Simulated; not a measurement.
**CaMg: a line through an energy map**

How does the energy of CaMg (Pm-3m, No. 221; 2 atoms in the cell) vary with equal normal strain along x and y, at engineering shear strain xy = 0 %?

Program: an electronic-structure code. Level of theory: DFT LDA, scalar-relativistic, plane waves, PAW. These are calculated values, not measurements.

3 further runs of the same task are left out: 3 set aside as unsound or not needed.

### 1 Starting point

It takes space group Pm-3m (No. 221, cubic). Conventional cell: a = 3.858 Å, b = 3.858 Å, c = 3.858 Å, α = 90.00°, β = 90.00°, γ = 90.00°. Ca (site symmetry m-3m) has 8 Mg at 3.34 Å as nearest neighbours. Around Mg (site symmetry m-3m) lie 8 Ca at 3.34 Å.

Structure file:

```cif
data_structure
_symmetry_space_group_name_H-M 'P 1'
_symmetry_Int_Tables_number 1
_cell_length_a 3.8583
_cell_length_b 3.8583
_cell_length_c 3.8583
_cell_angle_alpha 90.000
_cell_angle_beta 90.000
_cell_angle_gamma 90.000
_cell_volume 57.44
loop_
_atom_site_label
_atom_site_type_symbol
_atom_site_fract_x
_atom_site_fract_y
_atom_site_fract_z
_atom_site_occupancy
Ca1 Ca 0.00000 0.00000 0.00000 1
Mg1 Mg 0.50000 0.50000 0.50000 1
```

It goes back to an entry of the Materials Project, which need not be the stable form.

This cell was relaxed beforehand with the same method: volume 28.72 Å³/atom, gap on the mesh none (metal).

### 2 The scan

The energy is mapped over two homogeneous strains (x along [1 0 0], y along [0 1 0], z along [0 0 1] of the conventional cell).

The axes are (1) engineering shear strain xy: 9 values from −8 to 8 %; (2) equal normal strain along x and y: 9 values from −11.00 %.

Nothing else is relaxed (symmetry fixes all fractional coordinates). Energies count from the relaxed crystal. Points are written as (first, second).

### 3 The run at (0 %, −11.00 %)

Contents of input.yaml:

```yaml
crystal:
  lattice:
    - [3.4338617665, 0.0, 0.0]
    - [0.0, 3.4338617665, 0.0]
    - [0.0, 0.0, 3.8582716477]
  atoms:
    - { symbol: Ca, position: [0.0, 0.0, 0.0] }
    - { symbol: Mg, position: [0.5, 0.5, 0.5] }
basis:
  ecutwfc: 520.0
kpoints:
  mp_grid: { grid: [12, 12, 12] }
hamiltonian:
  xc: lda
scf:
  occupations: { method: gaussian, width: 0.15 }
output:
  forces: true
  stress: true
  eigenvalues: true
```

On the command line:

```console
$ dft run input.yaml --threads 1 --pin off --max-ram 2048MiB --backend cpu --events-out ev --progress --plain --runs-dir out
```

The program printed, shortened:

```text
Warning: RAYON_NUM_THREADS=1 ignored (pool sized by the plan → 1); use --threads N
[...]
Pseudopotentials: kind: paw
Pseudopotential: Ca, paw, valence charge 10, recommended cutoff 420 eV (normal), Ca.paw
Pseudopotential: Mg, paw, valence charge 10, recommended cutoff 420 eV (normal), Mg.paw
Functional definition: SPW92
[...]
Crystal: 2 atoms, lattice volume = 45.494 Å³
Basis set: ecut = 520 eV, 1215 PW (Γ)
Bands: 14, of which v1, the nominal top of the filled ones, is band 10 counted from 1 (9 counted from 0)
Symmetry: 16 space group operations
Space group: P4/mmm (ITA 123), of the structure as read, at distance tolerance 3.6e-5 Å
k-points: 196 of 1728
[...]
SCF iter   1: F=—  HF=-3674.101534 eV  |F-HF|=—  |Δ(HF+E_count)|=         —  Δρ=5.89e-3  dr2=7.44e-3  ethr=1.77e-3  ⟨swp⟩=5.8  Hψ=16493  notcnv=0
[...]
SCF iter   6: F=-3674.095790 eV  HF=-3674.095790 eV  |F-HF|=8.54e-10  |Δ(HF+E_count)|=   6.58e-8  Δρ=1.99e-6  dr2=1.35e-9  ethr=4.77e-10  ⟨swp⟩=3.0  Hψ=10891  notcnv=0
[...]
SCF converged after 6 iterations
Free energy (F): -3674.095790 eV
[...]
E sigma→0 (E₀):  -3674.087896 eV
Entropy (-TS):   -0.015787 eV (-7.894 meV/atom)
Fermi energy:    7.770505 eV
[...]
--- Forces (eV/Å), atoms counted from 1 ---
  atom   1  Ca     0.00000000    -0.00000000     0.00000000
  atom   2  Mg     0.00000000     0.00000000     0.00000000
[...]
--- Stress (GPa, compression-positive) ---
       10.459457       0.000000       0.000000
        0.000000      10.459457       0.000000
        0.000000       0.000000       9.441491
  P = ⅓ Tr σ = 10.1201 GPa (101.201 kbar)
--- Band table (eV; the first three rows and the last of 196) ---
  k-point 0: bands = ["-66.9092", "-34.3427", "-34.3343", "-34.3343", "-32.6142", "-13.8836", "-13.8045", "-13.8045", "1.8623", "8.2545", "8.6561", "11.5579", "12.2306", "12.2306"]
[...]
```

Wall time 4.7 s (1 thread of Intel Xeon Platinum 8488C (Sapphire Rapids), shared host); peak memory 0.47 GiB.

Energy on the map's scale: 165 meV/atom.

### 4 Grid point (0 %, −8.25 %)

input.yaml, as its differences from that of step 3:

```diff
@@ -2,4 +2,4 @@
   lattice:
-    - [3.4338617665, 0.0, 0.0]
-    - [0.0, 3.4338617665, 0.0]
+    - [3.5399642368, 0.0, 0.0]
+    - [0.0, 3.5399642368, 0.0]
     - [0.0, 0.0, 3.8582716477]
```

On the command line:

```console
$ dft run input.yaml --threads 1 --pin off --max-ram 2048MiB --backend cpu --events-out ev --progress --plain --runs-dir out
```

The program printed, shortened:

```text
Warning: RAYON_NUM_THREADS=1 ignored (pool sized by the plan → 1); use --threads N
[...]
[... 4 set-up lines as earlier in the session ...]
[...]
Crystal: 2 atoms, lattice volume = 48.349 Å³
Basis set: ecut = 520 eV, 1311 PW (Γ)
Bands: 14, of which v1, the nominal top of the filled ones, is band 10 counted from 1 (9 counted from 0)
[... 2 set-up lines as earlier in the session ...]
k-points: 196 of 1728
[...]
SCF iter   1: F=—  HF=-3674.255220 eV  |F-HF|=—  |Δ(HF+E_count)|=         —  Δρ=5.78e-3  dr2=7.26e-3  ethr=1.77e-3  ⟨swp⟩=5.8  Hψ=16448  notcnv=0
[...]
SCF iter   6: F=-3674.250016 eV  HF=-3674.250016 eV  |F-HF|=1.14e-10  |Δ(HF+E_count)|=   5.99e-9  Δρ=1.31e-6  dr2=9.58e-10  ethr=3.08e-10  ⟨swp⟩=3.0  Hψ=10014  notcnv=0
[...]
SCF converged after 6 iterations
Free energy (F): -3674.250016 eV
[...]
E sigma→0 (E₀):  -3674.241513 eV
Entropy (-TS):   -0.017006 eV (-8.503 meV/atom)
Fermi energy:    7.196405 eV
[...]
--- Forces (eV/Å), atoms counted from 1 ---
  atom   1  Ca    -0.00000000    -0.00000000     0.00000000
  atom   2  Mg     0.00000000     0.00000000     0.00000000
[...]
--- Stress (GPa, compression-positive) ---
        6.983057       0.000000       0.000000
        0.000000       6.983057       0.000000
        0.000000       0.000000       6.264290
  P = ⅓ Tr σ = 6.7435 GPa (67.435 kbar)
--- Band table (eV; the first three rows and the last of 196) ---
  k-point 0: bands = ["-67.5716", "-35.0020", "-34.9981", "-34.9981", "-33.3241", "-14.5803", "-14.5336", "-14.5336", "1.4333", "7.8243", "8.0972", "11.1122", "11.5080", "11.5080"]
[...]
```

Wall time 4.9 s (1 thread of Intel Xeon Platinum 8488C (Sapphire Rapids), shared host); peak memory 0.48 GiB.

Energy on the map's scale: 87 meV/atom.

### 5 Grid point (0 %, −5.50 %)

input.yaml, as its differences from that of step 4:

```diff
@@ -2,4 +2,4 @@
   lattice:
-    - [3.5399642368, 0.0, 0.0]
-    - [0.0, 3.5399642368, 0.0]
+    - [3.6460667071, 0.0, 0.0]
+    - [0.0, 3.6460667071, 0.0]
     - [0.0, 0.0, 3.8582716477]
```

On the command line:

```console
$ dft run input.yaml --threads 1 --pin off --max-ram 2048MiB --backend cpu --events-out ev --progress --plain --runs-dir out
```

The program printed, shortened:

```text
[...]
SCF converged after 6 iterations
Free energy (F): -3674.351229 eV
[...]
E sigma→0 (E₀):  -3674.342076 eV
Entropy (-TS):   -0.018304 eV (-9.152 meV/atom)
Fermi energy:    6.663194 eV
[...]
--- Forces (eV/Å), atoms counted from 1 ---
  atom   1  Ca    -0.00000000     0.00000000     0.00000000
  atom   2  Mg     0.00000000    -0.00000000    -0.00000000
[...]
--- Stress (GPa, compression-positive) ---
        4.156784      -0.000000      -0.000000
       -0.000000       4.156784       0.000000
       -0.000000       0.000000       3.703245
  P = ⅓ Tr σ = 4.0056 GPa (40.056 kbar)
--- Band table (eV; the first three rows and the last of 196) ---
  k-point 0: bands = ["-68.1913", "-35.6200", "-35.6183", "-35.6183", "-33.9934", "-15.2378", "-15.2138", "-15.2138", "1.0487", "7.4177", "7.5792", "10.7149", "10.8404", "10.8404"]
[...]
```

It took 5.2 s on 1 thread of Intel Xeon Platinum 8488C (Sapphire Rapids), shared host; peak memory 0.49 GiB.

On the map this point reads 37 meV/atom.

### 6 The run at (0 %, −2.75 %)

input.yaml, as its differences from that of step 5:

```diff
@@ -2,4 +2,4 @@
   lattice:
-    - [3.6460667071, 0.0, 0.0]
-    - [0.0, 3.6460667071, 0.0]
+    - [3.7521691774, 0.0, 0.0]
+    - [0.0, 3.7521691774, 0.0]
     - [0.0, 0.0, 3.8582716477]
@@ -20 +20,5 @@
   eigenvalues: true
+  write_density: true
+  write_potential: true
+  elf: true
+  volumetric_format: npy
```

On the command line:

```console
$ dft run input.yaml --threads 1 --pin off --max-ram 2048MiB --backend cpu --events-out ev --progress --plain --runs-dir out
```

The program printed, shortened:

```text
[...]
SCF converged after 6 iterations
Free energy (F): -3674.407344 eV
[...]
E sigma→0 (E₀):  -3674.397866 eV
Entropy (-TS):   -0.018956 eV (-9.478 meV/atom)
Fermi energy:    6.169550 eV
[...]
--- Forces (eV/Å), atoms counted from 1 ---
  atom   1  Ca    -0.00000000     0.00000000     0.00000000
  atom   2  Mg     0.00000000     0.00000000     0.00000000
[...]
--- Stress (GPa, compression-positive) ---
        1.870948       0.000000       0.000000
        0.000000       1.870948       0.000000
        0.000000       0.000000       1.651294
  P = ⅓ Tr σ = 1.7977 GPa (17.977 kbar)
--- Band table (eV; the first three rows and the last of 196) ---
  k-point 0: bands = ["-68.7712", "-36.1990", "-36.1983", "-36.1983", "-34.6250", "-15.8591", "-15.8501", "-15.8501", "0.7028", "7.0286", "7.0987", "10.2211", "10.2211", "10.3360"]
[...]
```

Run time: 7.2 s. Hardware: 1 thread of Intel Xeon Platinum 8488C (Sapphire Rapids), shared host; peak memory 0.49 GiB.

Density in a lattice plane of the grid's cell (edges 3.75 and 3.86 Å, at 0.000 of the third edge), which holds Ca.

Ten even steps from '0' (0.06 e/Å³) to '9' (6.98 e/Å³):
```
987531000000000000013578
765320000000000000002356
432210000000000000001223
111000000000000000000011
000000000000000000000000
000000000000000000000000
000000000000000000000000
000000000000000000000000
000000000000000000000000
000000000000000000000000
000000000000000000000000
000000000000000000000000
000000000000000000000000
000000000000000000000000
000000000000000000000000
111000000000000000000011
432210000000000000001223
765320000000000000002356
987531000000000000013578
998531000000000000013589
```
Columns run along the first of these edges and rows up along the second, over one cell in 24 and 20 even steps from the bottom left corner. Atoms in the plane (fractional): Ca at (0.00, 0.00).

ELF in the same plane.

Ten even steps from ' ' (0.05) to '@' (0.86):
```
@@@@@@@@@@%%==..      ......      ..==%%@@@@@@@@
@@@@@@@@@@##--..      ..::..      ..--##@@@@@@@@
@@@@@@@@##==..      ..::--::..      ..==##@@@@@@
@@%%%%**==..      ..--======--..      ..==**%%%%
====--::        ..--==++++++==--..        ::--==
              ::--++**********++--::            
          ..::--++**##########**++--::..        
      ....--==++**##############**++==--....    
......::--==++**######%%%%%%######**++==--::....
..::::--==++****####%%%%%%%%%%####****++==--::::
......::--==++**######%%%%%%######**++==--::....
      ....--==++**##############**++==--....    
          ..::--++**##########**++--::..        
              ::--++**********++--::            
====--::        ..--==++++++==--..        ::--==
@@%%%%**==..      ..--======--..      ..==**%%%%
@@@@@@@@##==..      ..::--::..      ..==##@@@@@@
@@@@@@@@@@##--..      ..::..      ..--##@@@@@@@@
@@@@@@@@@@%%==..      ......      ..==%%@@@@@@@@
%%%%@@@@@@%%++::      ......      ::++%%@@@@@@%%
```
Columns run along the first of these edges and rows up along the second, over one cell in 24 and 20 even steps from the bottom left corner. Atoms in the plane (fractional): Ca at (0.00, 0.00).

Both are smooth fields of the valence electrons: close to the nuclei they are not physical.

Maxima of ELF outside the ion cores: 0.73 between the atoms, 1.7 Å from Mg.

On the map this point reads 9 meV/atom.

### 7 Grid point (0 %, 2.75 %)

input.yaml, as its differences from that of step 6:

```diff
@@ -2,4 +2,4 @@
   lattice:
-    - [3.7521691774, 0.0, 0.0]
-    - [0.0, 3.7521691774, 0.0]
+    - [3.964374118, 0.0, 0.0]
+    - [0.0, 3.964374118, 0.0]
     - [0.0, 0.0, 3.8582716477]
@@ -20,5 +20 @@
   eigenvalues: true
-  write_density: true
-  write_potential: true
-  elf: true
-  volumetric_format: npy
```

On the command line:

```console
$ dft run input.yaml --threads 1 --pin off --max-ram 2048MiB --backend cpu --events-out ev --progress --plain --runs-dir out
```

The program printed, shortened:

```text
Warning: RAYON_NUM_THREADS=1 ignored (pool sized by the plan → 1); use --threads N
[...]
[... 4 set-up lines as earlier in the session ...]
[...]
Crystal: 2 atoms, lattice volume = 60.638 Å³
Basis set: ecut = 520 eV, 1663 PW (Γ)
Bands: 14, of which v1, the nominal top of the filled ones, is band 10 counted from 1 (9 counted from 0)
[... 1 set-up line as earlier in the session ...]
Space group: P4/mmm (ITA 123), of the structure as read, at distance tolerance 3.9e-5 Å
k-points: 196 of 1728
[...]
SCF iter   1: F=—  HF=-3674.413529 eV  |F-HF|=—  |Δ(HF+E_count)|=         —  Δρ=4.58e-3  dr2=4.98e-3  ethr=1.77e-3  ⟨swp⟩=5.8  Hψ=16656  notcnv=0
[...]
SCF iter   6: F=-3674.409836 eV  HF=-3674.409836 eV  |F-HF|=1.41e-8  |Δ(HF+E_count)|=   3.99e-7  Δρ=6.51e-6  dr2=2.07e-8  ethr=5.00e-10  ⟨swp⟩=3.5  Hψ=12503  notcnv=0
[...]
SCF converged after 6 iterations
Free energy (F): -3674.409836 eV
[...]
E sigma→0 (E₀):  -3674.400409 eV
Entropy (-TS):   -0.018854 eV (-9.427 meV/atom)
Fermi energy:    5.303548 eV
[...]
--- Forces (eV/Å), atoms counted from 1 ---
  atom   1  Ca     0.00000000     0.00000000     0.00000000
  atom   2  Mg     0.00000000     0.00000000     0.00000000
[...]
--- Stress (GPa, compression-positive) ---
       -1.480279       0.000000       0.000000
        0.000000      -1.480279       0.000000
        0.000000       0.000000      -1.226721
  P = ⅓ Tr σ = -1.3958 GPa (-13.958 kbar)
--- Band table (eV; the first three rows and the last of 196) ---
  k-point 0: bands = ["-69.8227", "-37.2496", "-37.2496", "-37.2491", "-35.7813", "-17.0050", "-17.0050", "-16.9994", "0.1085", "6.2380", "6.2871", "9.0050", "9.1081", "9.1081"]
[...]
```

Wall time 5.8 s (1 thread of Intel Xeon Platinum 8488C (Sapphire Rapids), shared host); peak memory 0.51 GiB.

On the map this point reads 8 meV/atom.

### 8 Grid point (0 %, 5.50 %)

input.yaml, as its differences from that of step 7:

```diff
@@ -2,4 +2,4 @@
   lattice:
-    - [3.964374118, 0.0, 0.0]
-    - [0.0, 3.964374118, 0.0]
+    - [4.0704765883, 0.0, 0.0]
+    - [0.0, 4.0704765883, 0.0]
     - [0.0, 0.0, 3.8582716477]
```

On the command line:

```console
$ dft run input.yaml --threads 1 --pin off --max-ram 2048MiB --backend cpu --events-out ev --progress --plain --runs-dir out
```

The program printed, shortened:

```text
[...]
SCF converged after 6 iterations
Free energy (F): -3674.366479 eV
[...]
E sigma→0 (E₀):  -3674.357010 eV
Entropy (-TS):   -0.018938 eV (-9.469 meV/atom)
Fermi energy:    4.920986 eV
[...]
--- Forces (eV/Å), atoms counted from 1 ---
  atom   1  Ca     0.00000000     0.00000000     0.00000000
  atom   2  Mg     0.00000000    -0.00000000     0.00000000
[...]
--- Stress (GPa, compression-positive) ---
       -2.693991       0.000000       0.000000
        0.000000      -2.693991       0.000000
        0.000000       0.000000      -2.112702
  P = ⅓ Tr σ = -2.5002 GPa (-25.002 kbar)
--- Band table (eV; the first three rows and the last of 196) ---
  k-point 0: bands = ["-70.2986", "-37.7255", "-37.7255", "-37.7244", "-36.3104", "-17.5309", "-17.5309", "-17.5212", "-0.1477", "5.8510", "5.9290", "8.4103", "8.5211", "8.5211"]
[...]
```

Wall time 8.7 s (1 thread of Intel Xeon Platinum 8488C (Sapphire Rapids), shared host); peak memory 0.53 GiB.

Energy on the map's scale: 29 meV/atom.

### 9 The run at (0 %, 8.25 %)

input.yaml, as its differences from that of step 8:

```diff
@@ -2,4 +2,4 @@
   lattice:
-    - [4.0704765883, 0.0, 0.0]
-    - [0.0, 4.0704765883, 0.0]
+    - [4.1765790586, 0.0, 0.0]
+    - [0.0, 4.1765790586, 0.0]
     - [0.0, 0.0, 3.8582716477]
```

On the command line:

```console
$ dft run input.yaml --threads 1 --pin off --max-ram 2048MiB --backend cpu --events-out ev --progress --plain --runs-dir out
```

The program printed, shortened:

```text
[...]
SCF converged after 6 iterations
Free energy (F): -3674.299132 eV
[...]
E sigma→0 (E₀):  -3674.289256 eV
Entropy (-TS):   -0.019752 eV (-9.876 meV/atom)
Fermi energy:    4.564087 eV
[...]
--- Forces (eV/Å), atoms counted from 1 ---
  atom   1  Ca     0.00000000     0.00000000     0.00000000
  atom   2  Mg     0.00000000    -0.00000000    -0.00000000
[...]
--- Stress (GPa, compression-positive) ---
       -3.653552       0.000000      -0.000000
        0.000000      -3.653552       0.000000
       -0.000000       0.000000      -2.709968
  P = ⅓ Tr σ = -3.3390 GPa (-33.390 kbar)
--- Band table (eV; the first three rows and the last of 196) ---
  k-point 0: bands = ["-70.7453", "-38.1722", "-38.1722", "-38.1706", "-36.8096", "-18.0264", "-18.0264", "-18.0128", "-0.3809", "5.4894", "5.5769", "7.8543", "7.8543", "7.8567"]
[...]
```

Wall time 6.4 s (1 thread of Intel Xeon Platinum 8488C (Sapphire Rapids), shared host); peak memory 0.54 GiB.

That is 63 meV/atom from the zero.

### 10 Grid point (0 %, 11.00 %)

input.yaml, as its differences from that of step 9:

```diff
@@ -2,4 +2,4 @@
   lattice:
-    - [4.1765790586, 0.0, 0.0]
-    - [0.0, 4.1765790586, 0.0]
+    - [4.2826815289, 0.0, 0.0]
+    - [0.0, 4.2826815289, 0.0]
     - [0.0, 0.0, 3.8582716477]
```

On the command line:

```console
$ dft run input.yaml --threads 1 --pin off --max-ram 2048MiB --backend cpu --events-out ev --progress --plain --runs-dir out
```

The program printed, shortened:

```text
[...]
SCF converged after 6 iterations
Free energy (F): -3674.211859 eV
[...]
E sigma→0 (E₀):  -3674.201432 eV
Entropy (-TS):   -0.020854 eV (-10.427 meV/atom)
Fermi energy:    4.233956 eV
[...]
--- Forces (eV/Å), atoms counted from 1 ---
  atom   1  Ca     0.00000000     0.00000000     0.00000000
  atom   2  Mg     0.00000000     0.00000000     0.00000000
[...]
--- Stress (GPa, compression-positive) ---
       -4.383890       0.000000       0.000000
        0.000000      -4.383890       0.000000
        0.000000       0.000000      -3.115500
  P = ⅓ Tr σ = -3.9611 GPa (-39.611 kbar)
--- Band table (eV; the first three rows and the last of 196) ---
  k-point 0: bands = ["-71.1641", "-38.5910", "-38.5910", "-38.5892", "-37.2813", "-18.4943", "-18.4943", "-18.4772", "-0.5939", "5.1509", "5.2294", "7.2416", "7.2416", "7.3403"]
[...]
```

It took 6.8 s on 1 thread of Intel Xeon Platinum 8488C (Sapphire Rapids), shared host; peak memory 0.54 GiB.

On the map this point reads 107 meV/atom.

### 11 The line in numbers

```
equal normal strain along x and y (%)  step  energy (meV/atom)  slope (meV/atom per %)  pressure (GPa)
                               −11.00     3                165                   −33.4            10.1
                                −8.25     4                 87                   −23.0             6.7
                                −5.50     5                 37                   −14.1             4.0
                                −2.75     6                  9                    −6.5             1.8
                                 0.00     –                  0                    −0.1             0.0
                                 2.75     7                  8                     5.5            −1.4
                                 5.50     8                 29                    10.2            −2.5
                                 8.25     9                 63                    14.2            −3.3
                                11.00    10                107                    17.4            −4.0
```

Energies count from the relaxed crystal. Rows without a step come from runs not printed here or follow by symmetry. Slopes come from the forces (and the stress, where the cell changes), not from differences of energies.

What this shows: The lowest point of the line is at 0.00 %, 0 meV/atom from the zero. A fit to energies and slopes at the lowest point and its two neighbours puts the minimum at 0.028 %, with a curvature of about 2.2 meV/atom per %². Divided by the reference volume, that is a stiffness of about 120 GPa for this pattern of strain. The well is lopsided: two grid steps out, the energy rises by 37 meV/atom towards smaller values and 29 meV/atom towards larger ones. The highest point computed, at −11.00 %, lies 165 meV/atom above the lowest. This is one cut through a surface in two coordinates; it holds the lowest point sampled, which need not be a minimum.
